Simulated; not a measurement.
# Si2Mo: exchanged sites

The task, for Si2Mo: find the cost of antisite disorder.

Computed with an electronic-structure code (DFT PBE, scalar-relativistic, plane waves, PAW, unless a step's input says otherwise).

1 further run of the same task is left out (set aside as unsound or not needed). Runs told in other sessions of the task aren't counted.

### Step 1. The starting structure

Symmetry: I4/mmm, No. 139, tetragonal system. The conventional cell has a = 3.217 Å, b = 3.217 Å, c = 7.873 Å, α = 90.00°, β = 90.00°, γ = 90.00°. Around Si (site symmetry 4mm) lie 5 Si at 2.60 to 2.64 Å and 5 Mo at 2.62 to 2.64 Å. Around Mo (site symmetry 4/mmm) lie 10 Si at 2.62 to 2.64 Å.

Coordinates:

```cif
data_structure
_symmetry_space_group_name_H-M 'I4/mmm'
_symmetry_Int_Tables_number 139
_cell_length_a 3.2168
_cell_length_b 3.2168
_cell_length_c 7.8730
_cell_angle_alpha 90.000
_cell_angle_beta 90.000
_cell_angle_gamma 90.000
_cell_volume 81.47
loop_
_atom_site_label
_atom_site_type_symbol
_atom_site_symmetry_multiplicity
_atom_site_Wyckoff_symbol
_atom_site_fract_x
_atom_site_fract_y
_atom_site_fract_z
_atom_site_occupancy
Si1 Si 4 e 0.00000 0.00000 0.33510 1
Mo1 Mo 2 a 0.00000 0.00000 0.00000 1
```

This cell was relaxed beforehand with the same method: volume 13.58 Å³/atom, gap on the mesh none (metal).

Reference energy of this cell: -6229.1255 eV (3 atoms, 18×18×18 mesh, zero smearing).

### Step 2. Next cell: Mo and Si exchanged on 1 pairs of sites drawn at random in a supercell of the crystal

In a supercell of the relaxed crystal with 24 atoms, 1 Mo and as many Si trade places (12 % of the Mo sites); all atoms are shaken by 0.02 Å.

The cell holds 16 Si, 8 Mo: a = 6.434 Å, b = 6.434 Å, c = 7.873 Å, α = 90.00°, β = 90.00°, γ = 90.00°.

### Step 3. Relaxing on a coarse mesh

Cell and atoms move without symmetry, on a coarse mesh with loose thresholds.

input.yaml

```yaml
crystal:
  lattice:
    - [-6.4336947495, 0.0, 0.0]
    - [0.0, -6.4336947495, 0.0]
    - [0.0, 0.0, 7.873019934]
  atoms:
    - { symbol: Si, position: [0.7469937665, 0.7504308771, 0.8359089821] }
    - { symbol: Si, position: [0.5004241723, 0.4990145809, 0.3344395647] }
    - { symbol: Si, position: [0.2495725994, 0.7535273832, 0.8339667313] }
    - { symbol: Si, position: [0.0017448345, 0.4977434757, 0.3338717139] }
    - { symbol: Si, position: [0.7493510508, 0.2459709793, 0.8346113645] }
    - { symbol: Si, position: [0.5078891798, 0.9980067995, 0.3364589954] }
    - { symbol: Si, position: [0.251258023, 0.2578924564, 0.834251137] }
    - { symbol: Si, position: [0.9978872224, 0.9995003283, 0.3335223964] }
    - { symbol: Si, position: [0.7523327756, 0.7511294363, 0.1647305533] }
    - { symbol: Si, position: [0.4998479287, 0.501279239, 0.6656620644] }
    - { symbol: Si, position: [0.2503737003, 0.7465101523, 0.1663334195] }
    - { symbol: Si, position: [0.0010134537, 0.5023620684, 0.6630646529] }
    - { symbol: Si, position: [0.7512635911, 0.2528778971, 0.1646872421] }
    - { symbol: Si, position: [0.4984798081, 0.0019476415, 0.6656440918] }
    - { symbol: Mo, position: [0.2491755796, 0.2455108893, 0.1629329229] }
    - { symbol: Si, position: [0.9996052122, 0.0024469546, 0.6619650094] }
    - { symbol: Mo, position: [0.5011080402, 0.5050802066, 0.0030280021] }
    - { symbol: Mo, position: [0.2492617661, 0.2543450464, 0.4971009509] }
    - { symbol: Mo, position: [0.0067053786, 0.4993685611, 0.0013763459] }
    - { symbol: Mo, position: [0.7483202095, 0.250506893, 0.5008543343] }
    - { symbol: Mo, position: [0.4953235186, 0.000504047, 0.9980070887] }
    - { symbol: Mo, position: [0.2488334205, 0.7502855533, 0.4990763589] }
    - { symbol: Si, position: [0.0010210447, 0.9967578073, 0.0051449428] }
    - { symbol: Mo, position: [0.7514960974, 0.7526602978, 0.5003727389] }
  symmetry: { detect: false }
basis:
  ecutwfc: 420
kpoints:
  mp_grid: { grid: [2, 2, 2], shift: [0.5, 0.5, 0.5] }
hamiltonian:
  xc: pbe
scf:
  occupations: { method: gaussian, width: 0.1 }
  lower_state_search: "off"
output:
  forces: true
  stress: true
  eigenvalues: true
relax:
  adjacent_minimum: "off"
  f_tol: 0.04
  max_steps: 50
  cell: { stress_tol: 0.3 }
```

Started as:

```
dft run input.yaml --threads 4 --pin off --max-ram 9216MiB --backend cpu --events-out ev --progress --plain --runs-dir out
```

Standard output, cut to the lines that bear on the results:

```text
Warning: RAYON_NUM_THREADS=4 ignored (pool sized by the plan → 4); use --threads N
[...]
Pseudopotentials: kind: paw
Pseudopotential: Si, paw, valence charge 4, recommended cutoff 420 eV (normal), Si.paw
Pseudopotential: Mo, paw, valence charge 14, recommended cutoff 420 eV (normal), Mo.paw
Functional definition: PBE
[...]
Crystal: 24 atoms, lattice volume = 325.883 Å³
Basis set: ecut = 420 eV, 6335 PW (Γ), exchange–correlation on 90×90×108 points (8 copies of the dense FFT grid, shifted against one another)
Bands: 112, of which v1, the nominal top of the filled ones, is band 88 counted from 1 (87 counted from 0)
Symmetry: 1 space group operations
k-points: 4 of 8 (time reversal used)
[...]
relax step  12: F+E_penalty+E_count = -49828.15882613 eV  Δ(F+E_penalty+E_count) = -3.726e-4 eV  max|allowed force component| = 4.280e-2 eV/Å  Δτ_max = 0.0107 Å  P = +0.001 GPa  Ω = 334.055 Å³  energy of the carried Pulay correction = -2.018e-3 eV  (6 SCF iters, dr2 threshold 1.07e-7 eV, accepted)
relax step  13: F+E_penalty+E_count = -49828.15930469 eV  Δ(F+E_penalty+E_count) = -4.786e-4 eV  max|allowed force component| = 1.602e-2 eV/Å  Δτ_max = 0.0101 Å  P = -0.006 GPa  Ω = 334.088 Å³  energy of the carried Pulay correction = -2.026e-3 eV  (6 SCF iters, dr2 threshold 1.14e-7 eV, accepted)
[...]
SCF iter   3: F=-49828.161573 eV  HF=-49828.161573 eV  |F-HF|=1.96e-8  |Δ(HF+E_count)|=   1.22e-5  Δρ=2.32e-6  dr2=2.97e-9  ethr=1.80e-10  ⟨swp⟩=3.0  Hψ=800  notcnv=0
[...]
```

### Step 4. The output, continued: Mo and Si exchanged on 1 pairs of sites drawn at random in a supercell of the crystal

The log, continued:

```text
SCF iter   4: F=-49828.161573 eV  HF=-49828.161573 eV  |F-HF|=7.28e-12  |Δ(HF+E_count)|=   2.06e-8  Δρ=4.65e-7  dr2=3.80e-10  ethr=1.69e-12  ⟨swp⟩=2.0  Hψ=801  notcnv=0
iter 5 did not close the SCF: its close was put off for the readings that it lacked (scf_convergence_deferred on its scf_iter line)
SCF iter   5: F=-49828.161573 eV  HF=-49828.161573 eV  |F-HF|=1.46e-11  |Δ(HF+E_count)|=  1.31e-10  Δρ=6.37e-8  dr2=1.05e-11  ethr=1.00e-12  ⟨swp⟩=1.0  Hψ=448  notcnv=0
SCF iter   6: F=-49828.161573 eV  HF=-49828.161573 eV  |F-HF|=0.00e0  |Δ(HF+E_count)|=  1.46e-11  Δρ=1.22e-8  dr2=3.59e-13  ethr=1.00e-12  ⟨swp⟩=2.5  Hψ=1141  notcnv=0
SCF 14 converged in 6 iterations: F = -49828.161573 eV  dr2 = 3.59e-13
relax step  14: F+E_penalty+E_count = -49828.16157319 eV  Δ(F+E_penalty+E_count) = -2.268e-3 eV  max|allowed force component| = 1.602e-2 eV/Å  Δτ_max = 0.0000 Å  P = +0.000 GPa  Ω = 334.088 Å³  stress off target by 2.16e-2 GPa  SCF on the basis re-selected at this cell (its energy is not comparable with the rows above)  (6 SCF iters)
basis re-selected at this cell: Δ(F+E_penalty+E_count) = -2.268e-3 eV, ΔP = +0.006 GPa vs the last step (what re-selecting the basis moved, of the pressure what is left beyond the Pulay correction that the steps carried, after the strain that the cell walked since its last selection, with what the two solves' SCF thresholds leave and, on support functions, any second-order correction that the steps lacked; it is no measure of the basis error at this ecutwfc). This SCF's stress stands 2.16e-2 GPa from its target on what of the cell is left free (relax.cell.stress_tol is 3.00e-1 GPa) and its largest allowed force component is 1.60e-2 eV/Å (relax.f_tol is 4.00e-2 eV/Å): within both
SCF converged after 6 iterations
Free energy (F): -49828.161573 eV
Harris-Foulkes:  -49828.161573 eV  (|F-HF|=0.00e0)
Internal energy: -49828.156625 eV  (E = F + TS)
E sigma→0 (E₀):  -49828.159099 eV
Entropy (-TS):   -0.004949 eV (-0.206 meV/atom)
Fermi energy:    15.283975 eV
--- Per-component energies (eV) ---
  E_band       = -479.688527
  E_kinetic    = 4233.170482
  E_local      = -9642.978696  (includes V_loc(G=0)·N_el)
  E_nonlocal   = 1543.319924
  E_hartree    = 3598.767896
  E_xc         = -2380.149484
  E_vxc        = -2620.163383  (∫ρ·V_xc dr)
  E_paw        = -33813.224735  (= ΣΔE_a)
  E_vpaw       = -1190.573091  (= ΣTr[D̂ρ^β])
  E_aug_tail   = 0.000437  (compensation charges beyond the density's cutoff)
  E_ewald      = -13367.062449
  E_smearing   = -0.004949  (= −TS)
  E_closure    = -0.000000  (closes the sum)
  Σ components = -49828.161573   (vs F -49828.161573, Δ=0.00e0)
--- Forces (eV/Å), atoms counted from 1 ---
  atom   1  Si     0.00180997    -0.00207521     0.00004208
  atom   2  Si     0.00010109    -0.00017001     0.00171728
  atom   3  Si     0.00280198    -0.00149109     0.00259362
  atom   4  Si    -0.00083955    -0.00286619     0.00475924
  atom   5  Si     0.00885156     0.00674376     0.00173381
  atom   6  Si     0.01088559    -0.00829910    -0.00804587
  atom   7  Si    -0.00201340     0.00718034     0.00364304
  atom   8  Si     0.00216512    -0.00003557     0.00581898
  atom   9  Si     0.00411202    -0.00612076    -0.00403087
  atom  10  Si    -0.00465520    -0.00437739    -0.00185246
  atom  11  Si     0.00102886     0.00064409     0.00112688
  atom  12  Si    -0.00200885    -0.00393114    -0.00174452
  atom  13  Si     0.00783131     0.00733585     0.00638683
  atom  14  Si    -0.00063693    -0.00253736     0.00495513
  atom  15  Mo     0.01208995    -0.00083663     0.00030170
  atom  16  Si    -0.01024508     0.00320421    -0.00185204
  atom  17  Mo     0.00349960    -0.00207183    -0.00311881
  atom  18  Mo     0.00054030     0.00493783    -0.00532872
  atom  19  Mo    -0.00334656     0.00655166    -0.00370539
  atom  20  Mo    -0.01300553     0.00035348    -0.00284827
  atom  21  Mo    -0.00339381    -0.01140257    -0.00997777
  atom  22  Mo    -0.00002420     0.00081088    -0.00455215
  atom  23  Si     0.00047367     0.00320149     0.00084816
  atom  24  Mo    -0.01602151     0.00525164     0.01312920
  max |Σ_I F_I| component: 9.22e-7 eV/Å
--- Stress (GPa, compression-positive) ---
       -0.016057       0.012787      -0.000952
        0.012787       0.008218      -0.000486
       -0.000952      -0.000486       0.008216
  P = ⅓ Tr σ = 0.0001 GPa (0.001 kbar)
--- Band table (eV) ---
  k-point 0: bands = ["-45.5314", "-45.5030", "-45.4765", "-45.4438", "-45.4275", "-45.4038", "-45.3863", "-45.3763", "-19.9077", "-19.7677", "-19.7595", "-19.7437", "-19.7389", "-19.7124", "-19.7039", "-19.6731", "-19.6684", "-19.6559", "-19.5986", "-19.5747", "-19.5637", "-19.5607", "-19.5580", "-19.5536", "-19.5473", "-19.5429", "-19.5325", "-19.5272", "-19.4994", "-19.4914", "-19.4515", "-19.3443", "2.5492", "3.7265", "4.1836", "4.4006", "5.2304", "5.3230", "5.6769", "6.2089", "6.4483", "6.8545", "6.9948", "7.7008", "7.7741", "7.9314", "8.3520", "8.8566", "9.1250", "9.3814", "9.7026", "9.9469", "10.2490", "10.3608", "10.5871", "10.8132", "11.0901", "11.2333", "11.5107", "11.5687", "11.8162", "11.8706", "11.9982", "12.2610", "12.3762", "12.4757", "12.5515", "12.6556", "12.6979", "12.7334", "12.7633", "12.9234", "13.0165", "13.0628", "13.1973", "13.2263", "13.3425", "13.5100", "13.5545", "13.6857", "13.8249", "14.0252", "14.1030", "14.2425", "14.3591", "14.5021", "14.7523", "15.0078", "15.5696", "15.7276", "16.0225", "16.2489", "16.3766", "16.5298", "16.7720", "16.8119", "17.0024", "17.2106", "17.2592", "17.3623", "17.4280", "17.5653", "17.6892", "17.9768", "18.0573", "18.1780", "18.2746", "18.4828", "18.6814", "18.6971", "18.8346", "19.0870"]
  k-point 1: bands = ["-45.5314", "-45.5030", "-45.4765", "-45.4438", "-45.4275", "-45.4038", "-45.3863", "-45.3763", "-19.9078", "-19.7680", "-19.7591", "-19.7437", "-19.7389", "-19.7126", "-19.7039", "-19.6732", "-19.6677", "-19.6565", "-19.5983", "-19.5747", "-19.5627", "-19.5599", "-19.5581", "-19.5553", "-19.5477", "-19.5430", "-19.5313", "-19.5280", "-19.4992", "-19.4919", "-19.4514", "-19.3443", "2.5508", "3.7186", "4.1835", "4.3989", "5.2412", "5.3599", "5.6789", "6.0674", "6.6384", "6.8381", "7.0428", "7.3827", "7.7830", "7.9999", "8.5234", "8.8495", "8.9853", "9.4795", "9.6796", "9.9712", "10.0990", "10.3694", "10.5416", "10.9804", "11.3028", "11.3587", "11.4996", "11.6065", "11.8592", "11.8979", "12.0044", "12.1712", "12.3203", "12.3793", "12.4331", "12.5015", "12.5895", "12.7387", "12.8319", "12.9252", "12.9883", "13.0887", "13.1910", "13.3169", "13.4400", "13.5017", "13.6231", "13.7577", "13.7909", "13.8427", "13.9576", "14.1035", "14.3858", "14.5039", "14.9210", "15.1174", "15.5556", "15.6855", "15.7415", "16.3558", "16.5507", "16.6180", "16.8378", "16.9230", "17.0390", "17.1964", "17.2393", "17.3946", "17.4357", "17.5231", "17.6099", "17.8087", "17.9937", "18.1066", "18.1745", "18.4459", "18.5217", "18.7925", "18.9156", "19.2013"]
  k-point 2: bands = ["-45.5314", "-45.5029", "-45.4767", "-45.4438", "-45.4275", "-45.4037", "-45.3863", "-45.3764", "-19.9092", "-19.7685", "-19.7597", "-19.7405", "-19.7386", "-19.7098", "-19.7061", "-19.6726", "-19.6699", "-19.6553", "-19.6035", "-19.5759", "-19.5631", "-19.5609", "-19.5577", "-19.5549", "-19.5419", "-19.5387", "-19.5335", "-19.5273", "-19.5001", "-19.4923", "-19.4507", "-19.3463", "2.5543", "3.7266", "4.0891", "4.5195", "5.0867", "5.4785", "5.7189", "6.0653", "6.4926", "6.8426", "7.0729", "7.5417", "7.7183", "8.0638", "8.4147", "8.7819", "9.2209", "9.4263", "9.7600", "9.8525", "10.1310", "10.5212", "10.6997", "10.7575", "11.0372", "11.2958", "11.4549", "11.6309", "11.7871", "11.8783", "11.9928", "12.1887", "12.2542", "12.4110", "12.4317", "12.5657", "12.6257", "12.7442", "12.8009", "12.9131", "12.9909", "13.0964", "13.1943", "13.3287", "13.3820", "13.4558", "13.5581", "13.7139", "13.8638", "13.9928", "14.1026", "14.1955", "14.4024", "14.5853", "14.8905", "15.0969", "15.4364", "15.8091", "16.0201", "16.2138", "16.4822", "16.6252", "16.7052", "16.7754", "17.0646", "17.2250", "17.3175", "17.3817", "17.4573", "17.5172", "17.6735", "17.7414", "17.9310", "18.2335", "18.3185", "18.5406", "18.6826", "18.7741", "18.9340", "19.0538"]
  k-point 3: bands = ["-45.5314", "-45.5029", "-45.4767", "-45.4438", "-45.4275", "-45.4037", "-45.3863", "-45.3764", "-19.9093", "-19.7682", "-19.7600", "-19.7405", "-19.7386", "-19.7097", "-19.7061", "-19.6719", "-19.6707", "-19.6552", "-19.6035", "-19.5759", "-19.5644", "-19.5609", "-19.5577", "-19.5539", "-19.5419", "-19.5388", "-19.5318", "-19.5285", "-19.5000", "-19.4925", "-19.4507", "-19.3464", "2.5507", "3.7268", "4.1043", "4.5255", "5.0723", "5.4629", "5.7453", "6.0535", "6.4486", "6.8542", "7.0755", "7.6073", "7.7402", "8.0128", "8.3801", "8.7965", "9.2215", "9.4613", "9.7573", "9.8399", "10.1208", "10.5390", "10.6669", "10.8026", "11.0455", "11.3047", "11.3756", "11.5690", "11.7793", "11.9232", "12.0602", "12.1828", "12.2338", "12.3570", "12.4861", "12.5572", "12.6012", "12.7750", "12.8425", "12.9122", "12.9916", "13.0450", "13.2149", "13.3042", "13.4354", "13.4729", "13.5687", "13.7403", "13.8135", "13.9891", "14.1177", "14.2193", "14.4380", "14.5579", "14.8820", "15.1273", "15.4458", "15.7040", "15.9217", "16.2278", "16.4231", "16.6322", "16.7578", "16.7950", "17.0684", "17.1719", "17.3546", "17.3790", "17.4722", "17.5553", "17.6786", "17.7915", "17.9553", "18.1484", "18.3039", "18.5642", "18.6439", "18.7539", "18.9070", "19.0851"]
--- Relaxed structure (13 steps of the walk, 11 accepted, 1 SCFs on fresh bases) ---
  F+E_penalty+E_count = -49828.16157319 eV   max|allowed force component| = 1.602e-2 eV/Å   (the final SCF, on the basis selected at the relaxed cell)
  cell:  # Å, volume = 334.0885 Å³
    - [-6.466480321420073, -0.005019102454617235, -0.005261635759415106]
    - [-0.005019102454617235, -6.453182459645553, 0.013384886736829358]
    - [0.006438751733215464, -0.016379309898340983, 8.006118419232498]
  atoms:
    - { symbol: Si, position: [0.7308857033049823, 0.7317016394641176, 0.8194490423068104] }
    - { symbol: Si, position: [0.48537186488267836, 0.48769878342308987, 0.3299708799888941] }
    - { symbol: Si, position: [0.26823791006862524, 0.7486967365874085, 0.8309161499231138] }
    - { symbol: Si, position: [0.0196976631403487, 0.5028325834089794, 0.33043279756584704] }
    - { symbol: Si, position: [0.7493408814246288, 0.2701913363475253, 0.8321313461161952] }
    - { symbol: Si, position: [0.5092972981714662, 1.0197341638300068, 0.33700706398257146] }
    - { symbol: Si, position: [0.25253349169743283, 0.2660016643118337, 0.8448637109598495] }
    - { symbol: Si, position: [0.9970651889555112, 1.0051240508076484, 0.36035976277111276] }
    - { symbol: Si, position: [0.7369222189070804, 0.7381048717603593, 0.1784133906527001] }
    - { symbol: Si, position: [0.49705960479074224, 0.4992425601559255, 0.6623747792557777] }
    - { symbol: Si, position: [0.25522119851352604, 0.7622111014446276, 0.1680080297508748] }
    - { symbol: Si, position: [0.006225303954551781, 0.5081445647869639, 0.6661673985921762] }
    - { symbol: Si, position: [0.7797222086933895, 0.2589129528198075, 0.16574306545767922] }
    - { symbol: Si, position: [0.5064707667750028, 0.011163684352669581, 0.6680505465774302] }
    - { symbol: Mo, position: [0.19883781911467793, 0.16220730679249862, 0.13864608242788148] }
    - { symbol: Si, position: [1.0020023590019596, 0.005790538573008007, 0.6635096299852813] }
    - { symbol: Mo, position: [0.505865579481488, 0.5096353760238607, 0.0024413320304818155] }
    - { symbol: Mo, position: [0.2499797627755091, 0.2554366712189159, 0.5156470439044809] }
    - { symbol: Mo, position: [-0.00241106513313583, 0.5381188449831283, -0.0026859155853370268] }
    - { symbol: Mo, position: [0.7528793127056852, 0.2667076904383044, 0.5045947316777171] }
    - { symbol: Mo, position: [0.5403261165460007, -2.885794397501293e-5, 0.9970674769015957] }
    - { symbol: Mo, position: [0.25856542459843934, 0.7558855207886161, 0.5071396671521481] }
    - { symbol: Si, position: [-0.04234350041805375, 0.9534925822149788, -0.021488624155401155] }
    - { symbol: Mo, position: [0.7515292616474618, 0.7586532048096988, 0.49825221586012036] }
```

Run time: 68 s. Hardware: 4 threads of Intel Xeon Platinum 8259CL at 2.50GHz (Skylake/Cascade Lake), shared host; peak memory 1.1 GiB.

Relaxation path:

```csv
step,energy from step 1 (eV/cell),largest force component (eV/Å),pressure (GPa),volume (Å³)
1,0.0000,2.0949,5.11,325.88
2,-1.2430,1.7548,-0.86,334.51
3,-1.9614,1.0916,-1.66,335.69
4,-2.5311,1.0479,-0.59,334.16
5,-2.7720,0.5109,0.11,333.33
6,-2.7821,0.4163,0.11,334.02
7x,-2.7146,1.0505,0.18,334.04
8,-2.8993,0.3286,-0.28,334.50
9,-2.9047,0.3669,0.19,333.73
10x,-2.8969,0.6062,0.09,334.14
11,-2.9194,0.0414,-0.03,334.10
12,-2.9197,0.0428,0.00,334.06
13,-2.9202,0.0160,-0.01,334.09
14,-2.9225,0.0160,0.00,334.09
```

Step 1 is the start. Step 14 repeats the geometry before on a plane-wave basis chosen anew for that cell, so the energy can jump there without any move; the table keeps such jumps. 2 steps were tried and not accepted (7, 10; marked x where the table lists them).

| input's cell | before | after | change |
| --- | --- | --- | --- |
| a (Å) | 6.434 | 6.466 | +0.5 % |
| b (Å) | 6.434 | 6.453 | +0.3 % |
| c (Å) | 7.873 | 8.006 | +1.7 % |
| α (°) | 90.00 | 89.76 | -0.24° |
| β (°) | 90.00 | 90.09 | +0.09° |
| γ (°) | 90.00 | 89.91 | -0.09° |
| volume (Å³/atom) | 13.58 | 13.92 | +2.5 % |

Largest move: Mo15, 0.66 Å, apart from the change of the cell.

[end of part 1 of 3]
